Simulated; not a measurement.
**NbSiAs: a trial structure relaxed**

Where does NbSiAs go from the start given, structure reported for this formula (P4/nmm, No. 129)?

Computed with an electronic-structure code (DFT PBEsol, scalar-relativistic, plane waves, PAW, unless a step's input says otherwise).

1 further run of the same task is left out (it didn't finish).

**1. Starting point**

Symmetry: P4/nmm, No. 129, tetragonal system. Conventional cell: a = 3.491 Å, b = 3.491 Å, c = 7.899 Å, α = 90.00°, β = 90.00°, γ = 90.00°. Around Nb (site symmetry 4mm) lie 4 Si at 2.67 Å and 5 As at 2.68 to 2.81 Å. Si (site symmetry -4m2) is surrounded by 4 Si at 2.47 Å and 4 Nb at 2.67 Å. As (site symmetry 4mm) has 5 Nb at 2.68 to 2.81 Å in its first shell of neighbours.

Coordinates:

```cif
data_structure
_symmetry_space_group_name_H-M 'P 1'
_symmetry_Int_Tables_number 1
_cell_length_a 3.4908
_cell_length_b 3.4908
_cell_length_c 7.8992
_cell_angle_alpha 90.000
_cell_angle_beta 90.000
_cell_angle_gamma 90.000
_cell_volume 96.26
loop_
_atom_site_label
_atom_site_type_symbol
_atom_site_fract_x
_atom_site_fract_y
_atom_site_fract_z
_atom_site_occupancy
Nb1 Nb 0.50000 0.00000 0.25580 1
Nb2 Nb 0.00000 0.50000 0.74420 1
Si1 Si 0.00000 0.00000 0.00000 1
Si2 Si 0.50000 0.50000 0.00000 1
As1 As 0.50000 0.00000 0.61170 1
As2 As 0.00000 0.50000 0.38830 1
```

**2. Quick check of gap, pressure and forces**

input.yaml

```yaml
crystal:
  lattice:
    - [3.4908, 0.0, 0.0]
    - [0.0, 3.4908, 0.0]
    - [0.0, 0.0, 7.8992]
  atoms:
    - { symbol: Nb, position: [0.5, 0.0, 0.2558] }
    - { symbol: Nb, position: [0.0, 0.5, 0.7442] }
    - { symbol: Si, position: [0.0, 0.0, 0.0] }
    - { symbol: Si, position: [0.5, 0.5, 0.0] }
    - { symbol: As, position: [0.5, 0.0, 0.6117] }
    - { symbol: As, position: [0.0, 0.5, 0.3883] }
basis:
  ecutwfc: 420
kpoints:
  mp_grid: { grid: [6, 6, 2] }
hamiltonian:
  xc: pbesol
scf:
  occupations: { method: gaussian, width: 0.1 }
  lower_state_search: "off"
output:
  forces: true
  stress: true
  eigenvalues: true
```

Started as:

```bash
dft run input.yaml --threads 1 --pin off --max-ram 2560MiB --backend cpu --events-out ev --progress --plain --runs-dir out
```

Log:

```text
[... 36 lines left out ...]
SCF 1 converged in 6 iterations: F = -19864.049270 eV  dr2 = 2.98e-8
SCF converged after 6 iterations
Free energy (F): -19864.049270 eV
Harris-Foulkes:  -19864.049270 eV  (|F-HF|=5.37e-9)
Internal energy: -19864.042306 eV  (E = F + TS)
E sigma→0 (E₀):  -19864.045788 eV
Entropy (-TS):   -0.006963 eV (-1.161 meV/atom)
Fermi energy:    15.065539 eV
--- Per-component energies (eV) ---
  E_band       = -489.125214
  E_kinetic    = 1084.670930
  E_local      = -5753.712981  (includes V_loc(G=0)·N_el)
  E_nonlocal   = -1041.777788
  E_hartree    = 2834.174089
  E_xc         = -621.142583
  E_vxc        = -684.523870  (∫ρ·V_xc dr)
  E_paw        = -10620.681421  (= ΣΔE_a)
  E_vpaw       = 237.861306  (= ΣTr[D̂ρ^β])
  E_aug_tail   = 0.000042  (compensation charges beyond the density's cutoff)
  E_ewald      = -5747.945991
  E_core_change = 2.373397  (= ΣΔE_core)
  E_smearing   = -0.006963  (= −TS)
  E_closure    = -0.000000  (closes the sum)
  Σ components = -19864.049270   (vs F -19864.049270, Δ=0.00e0)
--- Forces (eV/Å), atoms counted from 1 ---
  atom   1  Nb    -0.00000000     0.00000000    -0.24899596
  atom   2  Nb     0.00000000     0.00000000     0.24899596
  atom   3  Si     0.00000000     0.00000000     0.00000000
  atom   4  Si     0.00000000     0.00000000    -0.00000000
  atom   5  As    -0.00000000     0.00000000    -0.18961292
  atom   6  As     0.00000000     0.00000000     0.18961292
  max |Σ_I F_I| component: 3.55e-26 eV/Å
--- Stress (GPa, compression-positive) ---
       -1.694390      -0.000000       0.000000
       -0.000000      -1.694390       0.000000
        0.000000       0.000000      -2.974785
  P = ⅓ Tr σ = -2.1212 GPa (-21.212 kbar)
--- Band table (eV; the first three rows and the last of 20) ---
  k-point 0: bands = ["-39.9151", "-39.9143", "-20.7446", "-20.7395", "-20.7372", "-20.7372", "-20.7343", "-20.7273", "-20.7233", "-20.7229", "-20.7210", "-20.7210", "-16.0995", "-16.0574", "-16.0188", "-16.0188", "-16.0141", "-16.0141", "1.2501", "3.1612", "4.1084", "9.9310", "10.5641", "11.4217", "11.6101", "11.6101", "12.3235", "13.0296", "13.0296", "14.1070", "14.5080", "14.5080", "15.8478", "15.8486", "16.0320", "16.3590", "17.0817", "17.0817"]
  k-point 1: bands = ["-39.9148", "-39.9146", "-20.7446", "-20.7395", "-20.7372", "-20.7372", "-20.7343", "-20.7273", "-20.7233", "-20.7229", "-20.7210", "-20.7210", "-16.0837", "-16.0732", "-16.0177", "-16.0177", "-16.0152", "-16.0152", "1.5117", "2.4156", "4.7734", "8.8371", "11.5236", "11.8588", "11.8588", "12.1447", "12.2541", "12.4098", "12.4098", "14.1170", "15.2159", "15.4547", "15.4547", "15.9136", "15.9625", "16.4625", "16.4625", "16.7245"]
  k-point 2: bands = ["-39.9125", "-39.9118", "-20.7471", "-20.7383", "-20.7383", "-20.7360", "-20.7319", "-20.7276", "-20.7258", "-20.7225", "-20.7199", "-20.7197", "-16.0915", "-16.0635", "-16.0592", "-16.0548", "-16.0128", "-16.0087", "1.5805", "3.4126", "4.3055", "9.6434", "9.7817", "10.2488", "11.8781", "11.9251", "12.1739", "12.8185", "13.2504", "13.9652", "14.0904", "14.9609", "15.0882", "15.7333", "16.2219", "16.3088", "17.4458", "18.3408"]
  k-point 19: bands = ["-39.8946", "-39.8946", "-20.7434", "-20.7434", "-20.7426", "-20.7426", "-20.7245", "-20.7245", "-20.7219", "-20.7219", "-20.7175", "-20.7175", "-16.1618", "-16.1618", "-16.1593", "-16.1593", "-16.0306", "-16.0306", "4.2693", "4.2693", "7.4744", "7.4744", "8.4637", "8.4637", "9.1783", "9.1783", "12.3329", "12.3329", "12.5366", "12.5366", "12.6145", "12.6145", "16.0410", "16.0410", "17.3303", "17.3304", "18.5241", "18.5241"]
```

Run time: 3.3 s. Hardware: 1 thread of Arm Neoverse V2, shared host; peak memory 0.38 GiB.

The probe gives pressure -2.1 GPa, largest force 0.25 eV/Å, gap on this mesh none (metal). By this gap the next run takes a mesh of 10×10×6.

[end of part 1 of 2]
